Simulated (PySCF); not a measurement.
# RPA@PBE/SBKJC (core potential) run of H2Se (hydrogen selenide)

What is the vertical ionisation energy of H2Se (hydrogen selenide) at RPA@PBE/SBKJC (core potential)? Input form: a Python script.

The results are computed with PySCF 2.14.0.

**Experimental background.**

NIST CCCBDB quotes, for the gas: dipole moment 0.63 D.

How close the calculation comes is told at the end.

### Step 1. The molecule

H2Se has 3 atoms, charge 0, and is taken as a singlet. As SMILES, `[SeH2]`. The coordinates come from a PBE0-D4/def2-TZVP relaxation.

Bond lengths: Se1–H2 1.467 Å, Se1–H3 1.467 Å. Angles: H2–Se1–H3 91.2°.

### Step 2. A single-point energy at RPA@PBE/SBKJC (core potential)

The input, input.py:

```python
# [SeH2]
from pyscf import gto, dft
from pyscf.gw.rpa import RPA

mol = gto.M(
    atom=[
    ('Se', (0.560660, -0.274700, 0.280190)),
    ('H', (0.045430, 1.091880, 0.143880)),
    ('H', (-0.606090, -0.817190, -0.424060)),
],
    ecp={'Se': 'sbkjc'},
    max_memory=1860,
    charge=0,
    basis='sbkjc',
    spin=0,
    verbose=3,
)

mf = dft.RKS(mol, xc='pbe')
mf.grids.level = 5
mf.conv_tol = 1e-10
mf.kernel()
if not mf.converged:
    mf = mf.newton().run(mf.mo_coeff, mf.mo_occ)

rpa = RPA(mf)
rpa.kernel()
e_exx = mf.to_hf().energy_tot(mf.make_rdm1())
energy = e_exx + rpa.e_corr
print('E = %.10f Eh' % energy)
```

Run with:

```bash
$ OMP_NUM_THREADS=1 python input.py
```

The program printed:

```text
converged SCF energy = -10.5177009580088

WARN: Even tempered Gaussians are generated as DF auxbasis for  H Se

E(RPA) = -10.3583925864647  E_corr = -0.0968635095518527  E_hf = -10.2615290769128
E = -10.3596705834 Eh
```

It took 0.88 s on 1 thread of AMD EPYC 9R45 (Zen 5), shared host; peak memory 0.16 GiB.

### Step 3. The doublet cation

The input, calc.py:

```python
from pyscf import gto, dft
from pyscf.gw.urpa import URPA

mol = gto.Mole()
mol.atom = '''
Se     0.560660    -0.274700     0.280190
H      0.045430     1.091880     0.143880
H     -0.606090    -0.817190    -0.424060
'''
mol.charge = 1
mol.max_memory = 1860
mol.spin = 1
mol.basis = 'sbkjc'
mol.verbose = 4
mol.ecp = {'Se': 'sbkjc'}
mol.build()

myscf = dft.UKS(mol, xc='pbe')
myscf.grids.level = 5
myscf.conv_tol = 1e-10
myscf.kernel()
if not myscf.converged:
    myscf = myscf.newton().run(myscf.mo_coeff, myscf.mo_occ)

rpa = URPA(myscf)
rpa.kernel()
e_exx = myscf.to_hf().energy_tot(myscf.make_rdm1())
e_tot = e_exx + rpa.e_corr
print('E = %.10f Eh' % e_tot)
```

Run with:

```bash
$ OMP_NUM_THREADS=1 python calc.py
```

The program printed:

```text
PySCF version 2.14.0

[INPUT] num. atoms = 3
[INPUT] num. electrons = 7
[INPUT] charge = 1
[INPUT] spin (= nelec alpha-beta = 2S) = 1
[INPUT] symmetry False subgroup None
[INPUT] Mole.unit = angstrom
[INPUT] Symbol           X                Y                Z      unit          X                Y                Z       unit  Magmom
[INPUT]  1 Se     0.560660000000  -0.274700000000   0.280190000000 AA    1.059493848999  -0.519107766418   0.529482362842 Bohr   0.0
[INPUT]  2 H      0.045430000000   1.091880000000   0.143880000000 AA    0.085850257839   2.063354160890   0.271893794802 Bohr   0.0
[INPUT]  3 H     -0.606090000000  -0.817190000000  -0.424060000000 AA   -1.145344106838  -1.544265291733  -0.801357260383 Bohr   0.0

nuclear repulsion = 4.58168080063978
number of shells = 8
number of NR pGTOs = 26
number of NR cGTOs = 12
basis = sbkjc
ecp = {'Se': 'sbkjc'}

[... 70 lines left out ...]
converged SCF energy = -10.1561816313228  <S^2> = 0.75166521  2S+1 = 2.0016645
[... 5 lines left out ...]
WARN: Even tempered Gaussians are generated as DF auxbasis for  H Se

******** <class 'pyscf.gw.urpa.URPA'> ********
nocc = (np.int64(4), np.int64(3)), nmo = (12, 12)
mem_avail = 1728.66  mem_blk = 0.00  auxlen = 64

******** <class 'pyscf.df.df.DF'> ********
auxbasis = auxmol.basis = {'H': [[0, [np.float64(5.862144), 1]], [0, [np.float64(2.931072), 1]], [0, [np.float64(1.465536), 1]], [0, [np.float64(0.732768), 1]], [0, [np.float64(0.366384), 1]]], 'Se': [[0, [np.float64(5.00544), 1]], [0, [np.float64(2.50272), 1]], [0, [np.float64(1.25136), 1]], [0, [np.float64(0.62568), 1]], [0, [np.float64(0.31284), 1]], [0, [np.float64(0.15642), 1]], [1, [np.float64(5.00544), 1]], [1, [np.float64(2.50272), 1]], [1, [np.float64(1.25136), 1]], [1, [np.float64(0.62568), 1]], [1, [np.float64(0.31284), 1]], [1, [np.float64(0.15642), 1]], [2, [np.float64(5.00544), 1]], [2, [np.float64(2.50272), 1]], [2, [np.float64(1.25136), 1]], [2, [np.float64(0.62568), 1]], [2, [np.float64(0.31284), 1]], [2, [np.float64(0.15642), 1]]]}
Lowest orbital energy difference: ( 2.8518e-01,  1.1505e-01)
E(URPA) = -10.0231745138808  E_corr = -0.091075948885121  E_hf = -9.93209856499569
E = -10.0233187716 Eh
```

Run time: 1.2 s. Hardware: 1 thread of AMD EPYC 9R45 (Zen 5), shared host; peak memory 0.16 GiB.

### Step 4. What came out

Level: RPA@PBE/SBKJC (core potential).

| quantity | value |
| --- | --- |
| singlet H2Se: total energy | -10.35967 Eh |
| singlet H2Se: dipole moment (PBE Kohn–Sham density) | 1.82 D |
| singlet H2Se: HOMO energy (PBE Kohn–Sham orbitals) | -5.89 eV |
| singlet H2Se: LUMO energy (PBE Kohn–Sham orbitals) | -0.38 eV |
| singlet H2Se: HOMO–LUMO gap (PBE Kohn–Sham orbitals) | 5.51 eV |
| singlet H2Se: RPA correlation energy | -96.9 mEh |
| doublet cation: total energy | -10.02332 Eh |
| doublet cation: HOMO energy (PBE Kohn–Sham orbitals) (highest over α and β) | -15.76 eV |
| doublet cation: LUMO energy (PBE Kohn–Sham orbitals) (lowest over α and β) | -13.73 eV |
| doublet cation: RPA correlation energy | -91.1 mEh |
| doublet cation: ⟨S²⟩ | 0.752 |
| vertical ionisation energy (to the doublet cation) | 9.153 eV |

What this shows: The vertical ionisation energy comes to 9.15 eV (211 kcal/mol). The measured dipole moment is 0.63 D (NIST CCCBDB); the computed value is 1.19 D (189 %) too high. Mulliken charges (doublet cation) of the mean-field density run from +0.16 on H2 to +0.69 on Se1; they depend strongly on the basis.
